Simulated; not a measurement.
## Molecular dynamics of Ca9Si18H2S

Input file:

```yaml
accuracy: low
crystal:
  lattice:
    - [6.648064, 0.0, 0.0]
    - [-3.324032, 15.951407, 0.0]
    - [0.0, 0.0, 19.455525]
  atoms:
    - { symbol: Ca, position: [0.0, 0.0, 0.0513993] }
    - { symbol: Si, position: [0.6042325, 0.2084651, 0.1300491] }
    - { symbol: Si, position: [0.9078297, 0.1489928, 0.1359585] }
    - { symbol: Ca, position: [0.5024125, 0.6714916, 0.0840411] }
    - { symbol: Si, position: [0.5994076, 0.8654819, 0.0647655] }
    - { symbol: Si, position: [0.9030048, 0.8060097, 0.0706749] }
    - { symbol: Ca, position: [0.0048249, 0.3429832, 0.1166829] }
    - { symbol: Si, position: [0.1018201, 0.5369735, 0.0974073] }
    - { symbol: Si, position: [0.4054173, 0.4775012, 0.1033167] }
    - { symbol: Ca, position: [0.5072374, 0.0144748, 0.1493247] }
    - { symbol: Si, position: [0.1114699, 0.2229399, 0.2279745] }
    - { symbol: Si, position: [0.4150671, 0.1634676, 0.2338839] }
    - { symbol: Ca, position: [0.0096498, 0.6859663, 0.1819665] }
    - { symbol: Si, position: [0.106645, 0.8799567, 0.1626909] }
    - { symbol: Si, position: [0.4102422, 0.8204844, 0.1686003] }
    - { symbol: Ca, position: [0.5120623, 0.3574579, 0.2146083] }
    - { symbol: Si, position: [0.6090575, 0.5514483, 0.1953327] }
    - { symbol: Si, position: [0.9126547, 0.491976, 0.2012421] }
    - { symbol: Ca, position: [0.0144748, 0.0289495, 0.2472501] }
    - { symbol: Si, position: [0.6187073, 0.2374146, 0.3259] }
    - { symbol: Si, position: [0.9223045, 0.1779423, 0.3318094] }
    - { symbol: Ca, position: [0.5168872, 0.7004411, 0.2798919] }
    - { symbol: Si, position: [0.6138824, 0.8944314, 0.2606163] }
    - { symbol: Si, position: [0.9174796, 0.8349592, 0.2665257] }
    - { symbol: Ca, position: [0.0192997, 0.3719327, 0.3125338] }
    - { symbol: Si, position: [0.1162948, 0.565923, 0.2932582] }
    - { symbol: Si, position: [0.419892, 0.5064507, 0.2991675] }
    - { symbol: S, position: [0.4600869, 0.7924029, 0.532813] }
    - { symbol: H, position: [0.3419363, 0.8486573, 0.5430928] }
    - { symbol: H, position: [0.3039237, 0.7274037, 0.5430928] }
basis:
  ecutwfc: 420.0
kpoints:
  mp_grid: { grid: [2, 1, 1] }
hamiltonian:
  xc: pbe
scf:
  occupations: { method: fermi_dirac, width: 0.05 }
  lower_state_search: "off"
md:
  timestep: 0.5
  n_steps: 230
  ensemble: nve
  initial_velocities: zero
  seed: 341529
  initial_site_velocities:
    - { site: 27, velocity: [0.009674, 0.0, -0.011529] }
    - { site: 28, velocity: [0.009674, 0.0, -0.011529] }
    - { site: 29, velocity: [0.009674, 0.0, -0.011529] }
  constraints: [{ sites: [0, 3, 4, 5, 6, 7, 8] }]
```

Run as:

```bash
$ dft run input.yaml --threads 2 --pin off --max-ram 5120MiB --backend cpu --events-out ev --progress --plain --runs-dir out
```

It starts from an unrelaxed structure (largest force component 0.72 eV/Å).

Output, in part (step lines):

```
md step     0: t =     0.00 fs  T =   134.5 K  F+E_penalty+E_count = -28726.11540708 eV  E_kin = 0.399976 eV  conserved = -28725.71543155 eV  (10 SCF iters)
md step     1: t =     0.50 fs  T =   134.8 K  F+E_penalty+E_count = -28726.11612641 eV  E_kin = 0.400690 eV  conserved = -28725.71543612 eV  (5 SCF iters)
md step     2: t =     1.00 fs  T =   135.3 K  F+E_penalty+E_count = -28726.11769535 eV  E_kin = 0.402247 eV  conserved = -28725.71544856 eV  (5 SCF iters)
md step     3: t =     1.50 fs  T =   136.0 K  F+E_penalty+E_count = -28726.11991896 eV  E_kin = 0.404453 eV  conserved = -28725.71546559 eV  (5 SCF iters)
md step     4: t =     2.00 fs  T =   136.9 K  F+E_penalty+E_count = -28726.12253035 eV  E_kin = 0.407048 eV  conserved = -28725.71548279 eV  (5 SCF iters)
md step     5: t =     2.50 fs  T =   137.8 K  F+E_penalty+E_count = -28726.12525951 eV  E_kin = 0.409764 eV  conserved = -28725.71549579 eV  (2 SCF iters)
md step     6: t =     3.00 fs  T =   138.7 K  F+E_penalty+E_count = -28726.12789973 eV  E_kin = 0.412398 eV  conserved = -28725.71550168 eV  (3 SCF iters)
md step     7: t =     3.50 fs  T =   139.5 K  F+E_penalty+E_count = -28726.13035395 eV  E_kin = 0.414854 eV  conserved = -28725.71549957 eV  (3 SCF iters)
[... lines left out ...]
md step   230: t =   115.00 fs  T =   387.1 K  F+E_penalty+E_count = -28726.86634841 eV  E_kin = 1.150893 eV  conserved = -28725.71545520 eV  (7 SCF iters)
```

The steps, from the saved trajectory:

```tsv
time (fs)	T (K)	potential energy less start (eV)	conserved less start (meV/atom)
0.0	135	0.000	0.00
3.5	140	-0.015	0.00
7.0	147	-0.038	0.00
10.5	161	-0.080	0.00
14.0	177	-0.126	0.00
17.5	195	-0.178	0.00
21.0	212	-0.230	0.00
24.5	225	-0.270	0.00
28.0	236	-0.303	0.00
31.5	242	-0.319	0.00
35.0	247	-0.335	0.00
38.5	249	-0.341	0.00
42.0	255	-0.360	0.00
45.5	264	-0.385	0.00
49.0	279	-0.428	0.00
52.5	294	-0.475	0.00
56.0	309	-0.520	0.00
59.5	323	-0.560	0.00
63.0	330	-0.582	0.00
66.5	334	-0.593	0.00
70.0	329	-0.579	0.00
73.5	324	-0.564	0.00
77.0	315	-0.537	0.00
80.5	308	-0.516	0.00
84.0	302	-0.499	0.00
87.5	302	-0.497	0.00
91.0	307	-0.512	0.00
94.5	315	-0.537	0.00
98.0	329	-0.578	0.00
101.5	343	-0.619	0.00
105.0	359	-0.667	0.00
108.5	370	-0.701	0.00
112.0	382	-0.735	0.00
```

All steps were run. The conserved energy stayed within 0.0036 meV per atom of its start (net change -0.00077 meV per atom), so the integration is sound. A run of 0.12 ps of so small a system gives no equilibrium averages. Limits of this set-up: coarse k mesh, thin slab, slab without dipole correction, no dispersion correction for a molecule that may bind weakly, low accuracy level.

Mean squared displacements from the first frame to the last: Ca 0.03 Å², Si 0.09 Å², S 3.44 Å², H 5.23 Å².

Last frame:

```xyz
30
Lattice="6.6481 0.0000 0.0000 -3.3240 15.9514 0.0000 0.0000 0.0000 19.4555" Properties=species:S:1:pos:R:3
Ca 0.000 0.000 1.000
Si 3.488 3.347 2.714
Si 5.628 2.290 2.600
Ca 1.108 10.711 1.635
Si 1.108 13.806 1.260
Si 3.324 12.857 1.375
Ca -1.108 5.471 2.270
Si -1.108 8.566 1.895
Si 1.108 7.617 2.010
Ca 3.408 0.303 3.101
Si -0.034 3.535 4.374
Si 2.154 2.470 4.484
Ca -2.217 10.926 3.375
Si -2.167 14.145 3.059
Si -0.023 13.097 3.224
Ca 2.204 5.684 3.986
Si 2.246 8.836 3.741
Si 4.416 7.833 3.858
Ca 0.148 0.318 5.106
Si 3.654 3.884 5.609
Si 5.434 2.703 6.271
Ca 1.122 11.187 5.609
Si 1.223 14.267 4.857
Si 3.171 13.115 4.720
Ca -1.151 6.036 6.103
Si -0.953 9.137 5.326
Si 0.976 7.906 5.461
S 1.537 12.552 8.885
H 0.916 13.437 8.076
H 0.412 12.217 9.535
```

The run took 41 min on 2 threads of Intel(R) Xeon(R) Platinum 8259CL CPU @ 2.50GHz (Skylake/Cascade Lake) (shared host), peak memory 3.2 GiB.
